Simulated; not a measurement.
# CuCl (triplet): wB97M-V, B2PLYP over vertical spin and charge gaps, def2-QZVPP

How well do these functionals follow the top wave-function level for CuCl (triplet) over vertical spin and charge gaps?

Program: an electronic-structure code, Gaussian basis. Level of theory: def2-QZVPP, all electrons in the functionals, frozen cores in the correlation of double hybrids and RPA. These are calculated values, not measurements.

Plan: wB97M-V, B2PLYP, at charge 0, triplet; charge 0, singlet; charge 0, quintet; charge 1, doublet; charge 1, quartet.

2 further runs of the same task are left out: 2 set aside as unsound or not needed.

## (1) What is computed

The geometry is a PBE0/def2-TZVP stationary point (not a proven minimum).

2 atoms, charge 0, spin multiplicity 3.

Atoms are counted from 1 here; the program's logs count them from 0.

Bond lengths: Cu1–Cl2 2.141 Å.

No dispersion term is added; wB97M-V holds VV10 nonlocal correlation.

The geometry shown and the zero of energy belong to the point charge 0, triplet. The yardstick, UCCSD(T), and other wave-function levels (R restricted, U unrestricted, valence and pair active spaces) come from earlier runs.

## (2) wB97M-V, charge 0, triplet

Contents of in.yaml:

```yaml
crystal:
  periodic: [false, false, false]
  atoms:
    - {symbol: Cu, position_ang: [0.000000, 0.000000, 0.000000]}
    - {symbol: Cl, position_ang: [0.000000, 0.000000, 2.140600]}
basis:
  gaussian: {orbitals: "def2-QZVPP.json"}
magnetization: {spin_polarized: true, initial_magnetization: 2}
hamiltonian: {xc: {name: wB97M-V}}
output: {orbitals: {seedname: orbitals}}
```

Run with:

```sh
> dft run in.yaml --threads 2 --pin off --events-out ev --progress --plain --max-ram 23808MiB --backend cuda --devices 0, --max-vram 18GiB
```

Output:

```text
Functional definition: wB97M-V
  name "wB97M-V"
  cite "Mardirossian & Head-Gordon, J. Chem. Phys. 144, 214110 (2016) doi:10.1063/1.4952647"
  cite "Becke, J. Chem. Phys. 107, 8554 (1997) doi:10.1063/1.475007"
  cite "Vydrov & Van Voorhis, J. Chem. Phys. 133, 244103 (2010) doi:10.1063/1.3521275"
  # Of w^i u^j: cxij and so on, Table III.
  parameter omega = 0.3/bohr
  parameter cx = 0.15
  parameter cx01 = 1.007
  parameter cx10 = 0.259
  parameter css00 = 0.443
  parameter css04 = -1.437
  parameter css10 = -4.535
  parameter css20 = -3.390
  parameter css43 = 4.278
  parameter cos00 = 1.000
  parameter cos10 = 1.358
  parameter cos20 = 2.924
  parameter cos21 = -8.812
  parameter cos60 = -1.390
  parameter cos61 = 9.142
  parameter b = 6.0
  parameter c = 0.01
  gx(w, u) = 1 - cx + cx01*u + cx10*w
  gss(w, u) = css00 + css04*u^4 + css10*w + css20*w^2 + css43*w^4*u^3
  gos(w, u) = cos00 + cos10*w + (cos20 + cos21*u)*w^2 + (cos60 + cos61*u)*w^6
  exchange = spin_sum(e_x_unif_sr(omega)*gx(b97_w, b97_u_x)) + cx*exact_x_sr(omega) + exact_x_lr(omega)
  correlation = spin_sum(e_c_pw_mod_same_spin*gss(b97_w, b97_u_same))
      + integral(e_c_pw_mod_opposite_spin*gos(b97_w_opposite, b97_u_opposite)) + vv10(b, c)
930 factors; their error is unknown
127 factors; integrals over basis functions are off by at most 1.8e-4 eV
mean field evaluation 1: about -57157.3079 eV, gradient 3.4e1 eV
mean field evaluation 2: about -57138.2741 eV, gradient 1.2e2 eV
mean field evaluation 4: about -57160.4047 eV, gradient 3.9e0 eV
mean field evaluation 8: about -57160.6196 eV, gradient 5.2e-1 eV
mean field evaluation 16: about -57160.7330 eV, gradient 2.7e-3 eV
mean field evaluation 32: about -57160.9126 eV, gradient 3.8e-2 eV
mean field -57160.91256254 eV, -2100.6247916152 hartree, gradient 4.0e-6 eV, S^2 2.002666; 3 other end points of the search recorded, 0 dependent functions left out
reference -57160.91260404 eV, -2100.6247931402 hartree; 24, 22 occupied and 146, 148 virtual orbitals, 930 factors
Total energy: -57160.91260404 eV, -2100.6247931402 hartree
```

Run time: 6.5 s. Hardware: 1 × H100 (card shared with other runs) with 2 threads of AMD EPYC 7R13, shared host; peak host memory 0.94 GiB.

From the report: ⟨S²⟩ of the determinant 2.003 (pure triplet: 2.00).

## (3) wB97M-V, charge 0, singlet

in.yaml, as its differences from that of step 2:

```diff
@@ -7,3 +7,2 @@
   gaussian: {orbitals: "def2-QZVPP.json"}
-magnetization: {spin_polarized: true, initial_magnetization: 2}
 hamiltonian: {xc: {name: wB97M-V}}
```

Same command.

Output:

```text
Functional definition: wB97M-V
  name "wB97M-V"
  cite "Mardirossian & Head-Gordon, J. Chem. Phys. 144, 214110 (2016) doi:10.1063/1.4952647"
  cite "Becke, J. Chem. Phys. 107, 8554 (1997) doi:10.1063/1.475007"
  cite "Vydrov & Van Voorhis, J. Chem. Phys. 133, 244103 (2010) doi:10.1063/1.3521275"
  # Of w^i u^j: cxij and so on, Table III.
  parameter omega = 0.3/bohr
  parameter cx = 0.15
  parameter cx01 = 1.007
  parameter cx10 = 0.259
  parameter css00 = 0.443
  parameter css04 = -1.437
  parameter css10 = -4.535
  parameter css20 = -3.390
  parameter css43 = 4.278
  parameter cos00 = 1.000
  parameter cos10 = 1.358
  parameter cos20 = 2.924
  parameter cos21 = -8.812
  parameter cos60 = -1.390
  parameter cos61 = 9.142
  parameter b = 6.0
  parameter c = 0.01
  gx(w, u) = 1 - cx + cx01*u + cx10*w
  gss(w, u) = css00 + css04*u^4 + css10*w + css20*w^2 + css43*w^4*u^3
  gos(w, u) = cos00 + cos10*w + (cos20 + cos21*u)*w^2 + (cos60 + cos61*u)*w^6
  exchange = spin_sum(e_x_unif_sr(omega)*gx(b97_w, b97_u_x)) + cx*exact_x_sr(omega) + exact_x_lr(omega)
  correlation = spin_sum(e_c_pw_mod_same_spin*gss(b97_w, b97_u_same))
      + integral(e_c_pw_mod_opposite_spin*gos(b97_w_opposite, b97_u_opposite)) + vv10(b, c)
930 factors; their error is unknown
127 factors; integrals over basis functions are off by at most 1.8e-4 eV
mean field evaluation 1: about -57159.9552 eV, gradient 5.9e1 eV
mean field evaluation 2: about -57143.2478 eV, gradient 1.7e2 eV
mean field evaluation 4: about -57163.2540 eV, gradient 3.6e0 eV
mean field evaluation 8: about -57163.2809 eV, gradient 2.1e-1 eV
mean field evaluation 16: about -57163.3969 eV, gradient 4.4e-4 eV
mean field -57163.39690358 eV, -2100.7160894646 hartree, gradient 6.7e-5 eV, S^2 0.000000; 0 other end points of the search recorded, 0 dependent functions left out
reference -57163.39695629 eV, -2100.7160914014 hartree; 23, 23 occupied and 147, 147 virtual orbitals, 930 factors
Total energy: -57163.39695629 eV, -2100.7160914014 hartree
```

Run time: 2.2 s. Hardware: 1 × H100 (card shared with other runs) with 2 threads of AMD EPYC 7R13, shared host; peak host memory 0.83 GiB.

From charge 0, triplet: -2.484 eV.

## (4) wB97M-V, charge 0, quintet

in.yaml, as its differences from that of step 3:

```diff
@@ -7,2 +7,3 @@
   gaussian: {orbitals: "def2-QZVPP.json"}
+magnetization: {spin_polarized: true, initial_magnetization: 4}
 hamiltonian: {xc: {name: wB97M-V}}
```

The command is unchanged.

Output:

```text
Functional definition: wB97M-V
  name "wB97M-V"
  cite "Mardirossian & Head-Gordon, J. Chem. Phys. 144, 214110 (2016) doi:10.1063/1.4952647"
  cite "Becke, J. Chem. Phys. 107, 8554 (1997) doi:10.1063/1.475007"
  cite "Vydrov & Van Voorhis, J. Chem. Phys. 133, 244103 (2010) doi:10.1063/1.3521275"
  # Of w^i u^j: cxij and so on, Table III.
  parameter omega = 0.3/bohr
  parameter cx = 0.15
  parameter cx01 = 1.007
  parameter cx10 = 0.259
  parameter css00 = 0.443
  parameter css04 = -1.437
  parameter css10 = -4.535
  parameter css20 = -3.390
  parameter css43 = 4.278
  parameter cos00 = 1.000
  parameter cos10 = 1.358
  parameter cos20 = 2.924
  parameter cos21 = -8.812
  parameter cos60 = -1.390
  parameter cos61 = 9.142
  parameter b = 6.0
  parameter c = 0.01
  gx(w, u) = 1 - cx + cx01*u + cx10*w
  gss(w, u) = css00 + css04*u^4 + css10*w + css20*w^2 + css43*w^4*u^3
  gos(w, u) = cos00 + cos10*w + (cos20 + cos21*u)*w^2 + (cos60 + cos61*u)*w^6
  exchange = spin_sum(e_x_unif_sr(omega)*gx(b97_w, b97_u_x)) + cx*exact_x_sr(omega) + exact_x_lr(omega)
  correlation = spin_sum(e_c_pw_mod_same_spin*gss(b97_w, b97_u_same))
      + integral(e_c_pw_mod_opposite_spin*gos(b97_w_opposite, b97_u_opposite)) + vv10(b, c)
930 factors; their error is unknown
127 factors; integrals over basis functions are off by at most 1.8e-4 eV
mean field evaluation 1: about -57150.3817 eV, gradient 1.8e1 eV
mean field evaluation 2: about -57143.3646 eV, gradient 6.5e1 eV
mean field evaluation 4: about -57152.8748 eV, gradient 3.8e0 eV
mean field evaluation 8: about -57153.0008 eV, gradient 2.8e-1 eV
mean field evaluation 16: about -57153.6996 eV, gradient 3.7e-1 eV
mean field evaluation 32: about -57153.9765 eV, gradient 7.5e-1 eV
mean field evaluation 64: about -57150.3817 eV, gradient 1.8e1 eV
mean field -57154.12237379 eV, -2100.3752567812 hartree, gradient 7.1e-6 eV, S^2 6.003244; 6 other end points of the search recorded, 0 dependent functions left out
reference -57154.12241280 eV, -2100.3752582148 hartree; 25, 21 occupied and 145, 149 virtual orbitals, 930 factors
Total energy: -57154.12241280 eV, -2100.3752582148 hartree
```

Run time: 36 s. Hardware: 1 × H100 (card shared with other runs) with 2 threads of AMD EPYC 7R13, shared host; peak host memory 0.94 GiB.

From the report: ⟨S²⟩ of the determinant 6.003 (pure quintet: 6.00).

From charge 0, triplet: +6.790 eV.

## (5) wB97M-V, charge 1, doublet

in.yaml, as its differences from that of step 4:

```diff
@@ -7,3 +7,4 @@
   gaussian: {orbitals: "def2-QZVPP.json"}
-magnetization: {spin_polarized: true, initial_magnetization: 4}
+total_charge: 1
+magnetization: {spin_polarized: true, initial_magnetization: 1}
 hamiltonian: {xc: {name: wB97M-V}}
```

Same command.

Output:

```text
Functional definition: wB97M-V
  name "wB97M-V"
  cite "Mardirossian & Head-Gordon, J. Chem. Phys. 144, 214110 (2016) doi:10.1063/1.4952647"
  cite "Becke, J. Chem. Phys. 107, 8554 (1997) doi:10.1063/1.475007"
  cite "Vydrov & Van Voorhis, J. Chem. Phys. 133, 244103 (2010) doi:10.1063/1.3521275"
  # Of w^i u^j: cxij and so on, Table III.
  parameter omega = 0.3/bohr
  parameter cx = 0.15
  parameter cx01 = 1.007
  parameter cx10 = 0.259
  parameter css00 = 0.443
  parameter css04 = -1.437
  parameter css10 = -4.535
  parameter css20 = -3.390
  parameter css43 = 4.278
  parameter cos00 = 1.000
  parameter cos10 = 1.358
  parameter cos20 = 2.924
  parameter cos21 = -8.812
  parameter cos60 = -1.390
  parameter cos61 = 9.142
  parameter b = 6.0
  parameter c = 0.01
  gx(w, u) = 1 - cx + cx01*u + cx10*w
  gss(w, u) = css00 + css04*u^4 + css10*w + css20*w^2 + css43*w^4*u^3
  gos(w, u) = cos00 + cos10*w + (cos20 + cos21*u)*w^2 + (cos60 + cos61*u)*w^6
  exchange = spin_sum(e_x_unif_sr(omega)*gx(b97_w, b97_u_x)) + cx*exact_x_sr(omega) + exact_x_lr(omega)
  correlation = spin_sum(e_c_pw_mod_same_spin*gss(b97_w, b97_u_same))
      + integral(e_c_pw_mod_opposite_spin*gos(b97_w_opposite, b97_u_opposite)) + vv10(b, c)
930 factors; their error is unknown
127 factors; integrals over basis functions are off by at most 1.8e-4 eV
mean field evaluation 1: about -57133.6365 eV, gradient 1.1e2 eV
mean field evaluation 2: about -56287.0027 eV, gradient 4.1e2 eV
mean field evaluation 4: about -57151.7747 eV, gradient 2.7e1 eV
mean field evaluation 8: about -57153.2235 eV, gradient 3.0e-1 eV
mean field evaluation 16: about -57153.3416 eV, gradient 1.8e-3 eV
mean field evaluation 32: about -57153.1301 eV, gradient 9.7e0 eV
mean field -57153.34160415 eV, -2100.3465640263 hartree, gradient 1.8e-5 eV, S^2 0.755441; 2 other end points of the search recorded, 0 dependent functions left out
reference -57153.34164251 eV, -2100.3465654358 hartree; 23, 22 occupied and 147, 148 virtual orbitals, 930 factors
Total energy: -57153.34164251 eV, -2100.3465654358 hartree
```

Wall time 8.5 s (1 × H100 (card shared with other runs) with 2 threads of AMD EPYC 7R13, shared host); peak host memory 0.94 GiB.

From the report: ⟨S²⟩ of the determinant 0.755 (pure doublet: 0.75).

From charge 0, triplet: +7.571 eV.

## (6) wB97M-V, charge 1, quartet

in.yaml, as its differences from that of step 5:

```diff
@@ -8,3 +8,3 @@
 total_charge: 1
-magnetization: {spin_polarized: true, initial_magnetization: 1}
+magnetization: {spin_polarized: true, initial_magnetization: 3}
 hamiltonian: {xc: {name: wB97M-V}}
```

Same command.

Output:

```text
Functional definition: wB97M-V
  name "wB97M-V"
  cite "Mardirossian & Head-Gordon, J. Chem. Phys. 144, 214110 (2016) doi:10.1063/1.4952647"
  cite "Becke, J. Chem. Phys. 107, 8554 (1997) doi:10.1063/1.475007"
  cite "Vydrov & Van Voorhis, J. Chem. Phys. 133, 244103 (2010) doi:10.1063/1.3521275"
  # Of w^i u^j: cxij and so on, Table III.
  parameter omega = 0.3/bohr
  parameter cx = 0.15
  parameter cx01 = 1.007
  parameter cx10 = 0.259
  parameter css00 = 0.443
  parameter css04 = -1.437
  parameter css10 = -4.535
  parameter css20 = -3.390
  parameter css43 = 4.278
  parameter cos00 = 1.000
  parameter cos10 = 1.358
  parameter cos20 = 2.924
  parameter cos21 = -8.812
  parameter cos60 = -1.390
  parameter cos61 = 9.142
  parameter b = 6.0
  parameter c = 0.01
  gx(w, u) = 1 - cx + cx01*u + cx10*w
  gss(w, u) = css00 + css04*u^4 + css10*w + css20*w^2 + css43*w^4*u^3
  gos(w, u) = cos00 + cos10*w + (cos20 + cos21*u)*w^2 + (cos60 + cos61*u)*w^6
  exchange = spin_sum(e_x_unif_sr(omega)*gx(b97_w, b97_u_x)) + cx*exact_x_sr(omega) + exact_x_lr(omega)
  correlation = spin_sum(e_c_pw_mod_same_spin*gss(b97_w, b97_u_same))
      + integral(e_c_pw_mod_opposite_spin*gos(b97_w_opposite, b97_u_opposite)) + vv10(b, c)
930 factors; their error is unknown
127 factors; integrals over basis functions are off by at most 1.8e-4 eV
mean field evaluation 1: about -57121.8648 eV, gradient 1.1e2 eV
mean field evaluation 2: about -56100.3314 eV, gradient 4.1e2 eV
mean field evaluation 4: about -57118.7894 eV, gradient 1.1e2 eV
mean field evaluation 8: about -57148.5149 eV, gradient 2.6e0 eV
mean field evaluation 16: about -57148.6417 eV, gradient 7.0e-3 eV
mean field evaluation 32: about -57149.2902 eV, gradient 1.2e0 eV
mean field evaluation 64: about -57149.5420 eV, gradient 8.2e-6 eV
mean field -57149.54198603 eV, -2100.2069306358 hartree, gradient 8.2e-6 eV, S^2 3.754278; 5 other end points of the search recorded, 0 dependent functions left out
reference -57149.54203184 eV, -2100.2069323192 hartree; 24, 21 occupied and 146, 149 virtual orbitals, 930 factors
Total energy: -57149.54203184 eV, -2100.2069323192 hartree
```

Run time: 17 s. Hardware: 1 × H100 (card shared with other runs) with 2 threads of AMD EPYC 7R13, shared host; peak host memory 0.95 GiB.

From the report: ⟨S²⟩ of the determinant 3.754 (pure quartet: 3.75).

From charge 0, triplet: +11.371 eV.

(Continued in part 2 of 2.)
